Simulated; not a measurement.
# CH₆AlFSi: single points with varied inputs

Aim: run CH₆AlFSi under a spread of inputs, and see what each costs and gives.

Program: an electronic-structure code, Gaussian basis. Level of theory: the settings change from run to run. These are calculated values, not measurements.

## (1) The geometry

The structure was relaxed beforehand with PBE0-D4 in a triple-zeta def2 set.

SMILES `F[SiH2][CH2][AlH2]`, 10 atoms, charge 0, spin multiplicity 1.

Atoms are counted from 1 here; the program's logs count them from 0.

Bond lengths: F1–Si2 1.604 Å, Si2–C3 1.841 Å, Si2–H5 1.486 Å, Si2–H6 1.486 Å, C3–Al4 1.954 Å, C3–H7 1.097 Å, C3–H8 1.097 Å, Al4–H9 1.586 Å, Al4–H10 1.586 Å. Angles: F1–Si2–C3 111.3°, F1–Si2–H5 106.8°, F1–Si2–H6 106.8°, C3–Si2–H5 111.1°, C3–Si2–H6 111.1°, H5–Si2–H6 109.6°, Si2–C3–Al4 116.7°, Si2–C3–H7 107.8°, Si2–C3–H8 107.7°, Al4–C3–H7 107.9°, Al4–C3–H8 107.8°, H7–C3–H8 108.6°, C3–Al4–H9 119.7°, C3–Al4–H10 119.7°, H9–Al4–H10 120.7°.

Geometry (Å):

```tsv
atom	x (Å)	y (Å)	z (Å)
F1	-2.0023	-1.3184	-1.4382
Si2	-1.1658	-0.0868	-0.8402
C3	0.2541	-0.6737	0.1740
Al4	1.3816	0.6998	0.9862
H5	-0.6995	0.7182	-1.9985
H6	-2.1113	0.7176	-0.0238
H7	-0.1457	-1.3016	0.9797
H8	0.8906	-1.2939	-0.4693
H9	1.0507	1.2252	2.4454
H10	2.6308	1.2627	0.1880
```

## (2) wB97M-V/aug-cc-pVTZ

Options: charge -1, multiplicity 2, a grid of angular degree 23.

in.yaml

```yaml
crystal:
  periodic: [false, false, false]
  atoms:
    - {symbol: F, position_ang: [-2.002304, -1.318438, -1.438247]}
    - {symbol: Si, position_ang: [-1.165831, -0.086818, -0.840227]}
    - {symbol: C, position_ang: [0.254093, -0.673735, 0.173970]}
    - {symbol: Al, position_ang: [1.381580, 0.699807, 0.986188]}
    - {symbol: H, position_ang: [-0.699453, 0.718196, -1.998547]}
    - {symbol: H, position_ang: [-2.111302, 0.717614, -0.023773]}
    - {symbol: H, position_ang: [-0.145681, -1.301631, 0.979704]}
    - {symbol: H, position_ang: [0.890589, -1.293943, -0.469311]}
    - {symbol: H, position_ang: [1.050665, 1.225223, 2.445393]}
    - {symbol: H, position_ang: [2.630845, 1.262725, 0.187950]}
basis:
  gaussian: {orbitals: aug-cc-pVTZ, final_grid: {core_spheres: 8, valence_spheres: 7, degree: 23}}
total_charge: -1
magnetization: {spin_polarized: true, initial_magnetization: 1}
hamiltonian: {xc: {name: wB97M-V}}
```

Run with:

```sh
dft run in.yaml --threads 2 --pin off --events-out ev --progress --plain --max-ram 4352MiB
```

Log, shortened:

```text
Functional definition: wB97M-V
  name "wB97M-V"
  cite "Mardirossian & Head-Gordon, J. Chem. Phys. 144, 214110 (2016) doi:10.1063/1.4952647"
  cite "Becke, J. Chem. Phys. 107, 8554 (1997) doi:10.1063/1.475007"
  cite "Vydrov & Van Voorhis, J. Chem. Phys. 133, 244103 (2010) doi:10.1063/1.3521275"
  # Of w^i u^j: cxij and so on, Table III.
[...]
  gx(w, u) = 1 - cx + cx01*u + cx10*w
  gss(w, u) = css00 + css04*u^4 + css10*w + css20*w^2 + css43*w^4*u^3
  gos(w, u) = cos00 + cos10*w + (cos20 + cos21*u)*w^2 + (cos60 + cos61*u)*w^6
[...]
      + integral(e_c_pw_mod_opposite_spin*gos(b97_w_opposite, b97_u_opposite)) + vv10(b, c)
1476 factors; their error is unknown
568 factors; integrals over basis functions are off by at most 3.1e-5 eV
[...]
mean field -18327.50540281 eV, -673.5234007238 hartree, gradient 2.6e-5 eV, S^2 0.751701; 6 other end points of the search recorded, 0 dependent functions left out
reference -18327.50546363 eV, -673.5234029590 hartree; 25, 24 occupied and 305, 306 virtual orbitals, 1476 factors
Total energy: -18327.50546363 eV, -673.5234029590 hartree
```

Wall time 73 s (2 threads of Arm Neoverse V1, shared host); peak memory 1.3 GiB.

⟨S²⟩ 0.752.

## (3) wPBEh/def2-TZVPD

This run has charge +1, multiplicity 2, atoms shaken by 0.03 Å, density fitting with cc-pVTZ-jkfit.

in.yaml

```yaml
crystal:
  periodic: [false, false, false]
  atoms:
    - {symbol: F, position_ang: [-2.014279, -1.348397, -1.462392]}
    - {symbol: Si, position_ang: [-1.173542, -0.044264, -0.786843]}
    - {symbol: C, position_ang: [0.261743, -0.666893, 0.236805]}
    - {symbol: Al, position_ang: [1.367865, 0.643897, 0.926188]}
    - {symbol: H, position_ang: [-0.650996, 0.752764, -1.979773]}
    - {symbol: H, position_ang: [-2.110015, 0.703173, -0.049038]}
    - {symbol: H, position_ang: [-0.141849, -1.287463, 0.952293]}
    - {symbol: H, position_ang: [0.857642, -1.317747, -0.451699]}
    - {symbol: H, position_ang: [1.026933, 1.233244, 2.465334]}
    - {symbol: H, position_ang: [2.602994, 1.290902, 0.170472]}
basis:
  gaussian: {orbitals: def2-TZVPD, fitting: {mean_field: cc-pVTZ-jkfit}}
total_charge: 1
magnetization: {spin_polarized: true, initial_magnetization: 1}
hamiltonian: {xc: {name: wPBEh}}
output: {forces: true}
```

Same command.

Log, shortened:

```text
Functional definition: wPBEh
  name "wPBEh"
  cite "Heyd, Scuseria & Ernzerhof, J. Chem. Phys. 118, 8207 (2003) doi:10.1063/1.1564060"
  cite "Krukau, Vydrov, Izmaylov & Scuseria, J. Chem. Phys. 125, 224106 (2006) doi:10.1063/1.2404663"
  cite "Heyd & Scuseria, J. Chem. Phys. 120, 7274 (2004) doi:10.1063/1.1668634"
  cite "Ernzerhof & Perdew, J. Chem. Phys. 109, 3313 (1998) doi:10.1063/1.476928"
  cite "Perdew, Burke & Ernzerhof, Phys. Rev. Lett. 77, 3865 (1996) doi:10.1103/PhysRevLett.77.3865"
  parent pbe
[...]
580 factors; integrals over basis functions are off by at most 8.4e-1 eV
580 factors; integrals over basis functions are off by at most 4.1e-7 eV
[...]
mean field -18309.71476434 eV, -672.8696068191 hartree, gradient 1.1e-5 eV, S^2 0.761746; 9 other end points of the search recorded, 0 dependent functions left out
[...]
Atom 0 at    -2.014279    -1.348397    -1.462392 Å, force     1.722935     1.929687     1.394052 eV/Å
Atom 1 at    -1.173542    -0.044264    -0.786843 Å, force    -1.320491    -1.633643    -3.213556 eV/Å
Atom 2 at     0.261743    -0.666893     0.236805 Å, force    -0.063344    -0.515162    -2.131070 eV/Å
Atom 3 at     1.367865     0.643897     0.926188 Å, force     1.730455     1.119283    -0.673373 eV/Å
Atom 4 at    -0.650996     0.752764    -1.979773 Å, force    -0.027913    -0.438622     0.610305 eV/Å
Atom 5 at    -2.110015     0.703173    -0.049038 Å, force    -0.838390     0.699341     1.004182 eV/Å
Atom 6 at    -0.141849    -1.287463     0.952293 Å, force    -1.278339    -1.698107     1.753618 eV/Å
Atom 7 at     0.857642    -1.317747    -0.451699 Å, force     0.307397     0.446453     0.593352 eV/Å
Atom 8 at     1.026933     1.233244     2.465334 Å, force    -0.170299    -0.085965     0.340033 eV/Å
Atom 9 at     2.602994     1.290902     0.170472 Å, force    -0.062011     0.176734     0.322458 eV/Å
Dipole moment:     1.098908     0.611625     1.107459 e Å
```

Run time: 31 s. Hardware: 2 threads of Arm Neoverse V1, shared host; peak memory 0.81 GiB.

Largest force 3.839 eV/Å, ⟨S²⟩ 0.762.

## (4) wB97M-V/def2-SVP

Options: high accuracy.

in.yaml

```yaml
crystal:
  periodic: [false, false, false]
  atoms:
    - {symbol: F, position_ang: [-2.002304, -1.318438, -1.438247]}
    - {symbol: Si, position_ang: [-1.165831, -0.086818, -0.840227]}
    - {symbol: C, position_ang: [0.254093, -0.673735, 0.173970]}
    - {symbol: Al, position_ang: [1.381580, 0.699807, 0.986188]}
    - {symbol: H, position_ang: [-0.699453, 0.718196, -1.998547]}
    - {symbol: H, position_ang: [-2.111302, 0.717614, -0.023773]}
    - {symbol: H, position_ang: [-0.145681, -1.301631, 0.979704]}
    - {symbol: H, position_ang: [0.890589, -1.293943, -0.469311]}
    - {symbol: H, position_ang: [1.050665, 1.225223, 2.445393]}
    - {symbol: H, position_ang: [2.630845, 1.262725, 0.187950]}
basis:
  gaussian: {orbitals: def2-SVP}
hamiltonian: {xc: {name: wB97M-V}}
accuracy: high
```

Launched as before.

Log, shortened:

```text
Functional definition: wB97M-V
  name "wB97M-V"
  cite "Mardirossian & Head-Gordon, J. Chem. Phys. 144, 214110 (2016) doi:10.1063/1.4952647"
  cite "Becke, J. Chem. Phys. 107, 8554 (1997) doi:10.1063/1.475007"
  cite "Vydrov & Van Voorhis, J. Chem. Phys. 133, 244103 (2010) doi:10.1063/1.3521275"
  # Of w^i u^j: cxij and so on, Table III.
[...]
  gx(w, u) = 1 - cx + cx01*u + cx10*w
  gss(w, u) = css00 + css04*u^4 + css10*w + css20*w^2 + css43*w^4*u^3
  gos(w, u) = cos00 + cos10*w + (cos20 + cos21*u)*w^2 + (cos60 + cos61*u)*w^6
[...]
      + integral(e_c_pw_mod_opposite_spin*gos(b97_w_opposite, b97_u_opposite)) + vv10(b, c)
2082 factors; integrals over basis functions are off by at most 3.8e-9 eV
424 factors; integrals over basis functions are off by at most 2.5e-9 eV
[...]
mean field -18317.31366410 eV, -673.1488612346 hartree, gradient 1.8e-8 eV, S^2 0.000000; 0 other end points of the search recorded, 0 dependent functions left out
reference -18317.31366948 eV, -673.1488614322 hartree; 24, 24 occupied and 70, 70 virtual orbitals, 2082 factors
Total energy: -18317.31366948 eV, -673.1488614322 hartree
```

Wall time 54 s (2 threads of Arm Neoverse V1, shared host); peak memory 0.67 GiB.

## (5) PBEsol/6-31++G**

This run has charge -1, multiplicity 2, D4 dispersion, high accuracy.

in.yaml: that of step 4 with these lines changed.

```diff
@@ -14,4 +14,6 @@
 basis:
-  gaussian: {orbitals: def2-SVP}
-hamiltonian: {xc: {name: wB97M-V}}
+  gaussian: {orbitals: "6-31++G**"}
+total_charge: -1
+magnetization: {spin_polarized: true, initial_magnetization: 1}
+hamiltonian: {xc: {name: PBEsol}, dispersion: d4}
 accuracy: high
```

Launched as before.

Log:

```text
Functional definition: PBEsol
  name "PBEsol"
  cite "Perdew et al., Phys. Rev. Lett. 100, 136406 (2008) doi:10.1103/PhysRevLett.100.136406"
  cite "Perdew, Burke & Ernzerhof, Phys. Rev. Lett. 77, 3865 (1996) doi:10.1103/PhysRevLett.77.3865"
  parent pbesol
  exchange = pbesol_x
  correlation = pbesol_c
2525 factors; integrals over basis functions are off by at most 3.9e-9 eV
mean field evaluation 1: about -18264.7839 eV, gradient 4.2e1 eV
mean field evaluation 2: about -18224.6607 eV, gradient 8.3e1 eV
mean field evaluation 4: about -18273.8190 eV, gradient 5.2e0 eV
mean field evaluation 8: about -18274.0098 eV, gradient 2.3e-1 eV
mean field evaluation 16: about -18274.0101 eV, gradient 1.2e-4 eV
mean field evaluation 32: about -18272.9920 eV, gradient 2.2e0 eV
mean field -18274.01013296 eV, -671.5574858173 hartree, gradient 8.9e-8 eV, S^2 0.752807; 2 other end points of the search recorded, 0 dependent functions left out
reference -18274.01013799 eV, -671.5574860023 hartree; 25, 24 occupied and 95, 96 virtual orbitals, 2525 factors
Total energy: -18274.08806853 eV, -671.5603498969 hartree
```

Wall time 12 s (2 threads of Arm Neoverse V1, shared host); peak memory 0.5 GiB.

⟨S²⟩ 0.753.

## (6) B2GP-PLYP/6-31++G**

Set apart from the defaults: a point charge of 2.00 e beside it.

in.yaml: that of step 5 with these lines changed.

```diff
@@ -14,6 +14,4 @@
 basis:
-  gaussian: {orbitals: "6-31++G**"}
-total_charge: -1
-magnetization: {spin_polarized: true, initial_magnetization: 1}
-hamiltonian: {xc: {name: PBEsol}, dispersion: d4}
-accuracy: high
+  gaussian: {orbitals: "6-31++G**", point_charges: [{charge: 2.00, position_ang: [6.986, 0.241, 0.658]}]}
+hamiltonian: {xc: {name: B2GP-PLYP}}
+output: {forces: true}
```

The command is unchanged.

Log, shortened:

```text
Functional definition: B2GP-PLYP
  name "B2GP-PLYP"
  cite "Karton, Tarnopolsky, Lamère, Schatz & Martin, J. Phys. Chem. A 112, 12868 (2008) doi:10.1021/jp801805p"
  cite "Becke, Phys. Rev. A 38, 3098 (1988) doi:10.1103/PhysRevA.38.3098"
  cite "Lee, Yang & Parr, Phys. Rev. B 37, 785 (1988) doi:10.1103/PhysRevB.37.785"
[...]
1034 factors; integrals over basis functions are off by at most 1.0e-3 eV
[...]
mean field -18308.29063227 eV, -672.8172709308 hartree, gradient 1.0e-6 eV, S^2 0.000000; 0 other end points of the search recorded, 0 dependent functions left out
12 core orbitals not correlated: weight in the atoms' cores, before any rotation towards them, 1.000 or more for the frozen orbitals, at most 0.000 for the correlated occupied ones
reference -18308.29080305 eV, -672.8172772070 hartree; 12, 12 occupied and 96, 96 virtual orbitals, 1034 factors
[...]
Atom 0 at    -2.002304    -1.318438    -1.438247 Å, force    -0.154222    -0.553394    -0.166738 eV/Å
Atom 1 at    -1.165831    -0.086818    -0.840227 Å, force    -0.582285     0.988757    -0.225573 eV/Å
Atom 2 at     0.254093    -0.673735     0.173970 Å, force     0.706324    -0.123672     0.226711 eV/Å
Atom 3 at     1.381580     0.699807     0.986188 Å, force    -1.044391    -0.032610     0.255104 eV/Å
Atom 4 at    -0.699453     0.718196    -1.998547 Å, force     0.065856    -0.117998     0.198327 eV/Å
Atom 5 at    -2.111302     0.717614    -0.023773 Å, force     0.257345    -0.128987    -0.071169 eV/Å
Atom 6 at    -0.145681    -1.301631     0.979704 Å, force     0.054549     0.044543    -0.051735 eV/Å
Atom 7 at     0.890589    -1.293943    -0.469311 Å, force    -0.123910    -0.061022    -0.004277 eV/Å
Atom 8 at     1.050665     1.225223     2.445393 Å, force     0.325470     0.010470    -0.153039 eV/Å
Atom 9 at     2.630845     1.262725     0.187950 Å, force     0.610397    -0.116777     0.044888 eV/Å
Dipole moment:    -0.191191     0.014213     0.182157 e Å
```

It took 8.5 s on 2 threads of Arm Neoverse V1, shared host; peak memory 0.42 GiB.

Largest force 1.169 eV/Å, dipole 1.27 D.

[end of part 1 of 2]
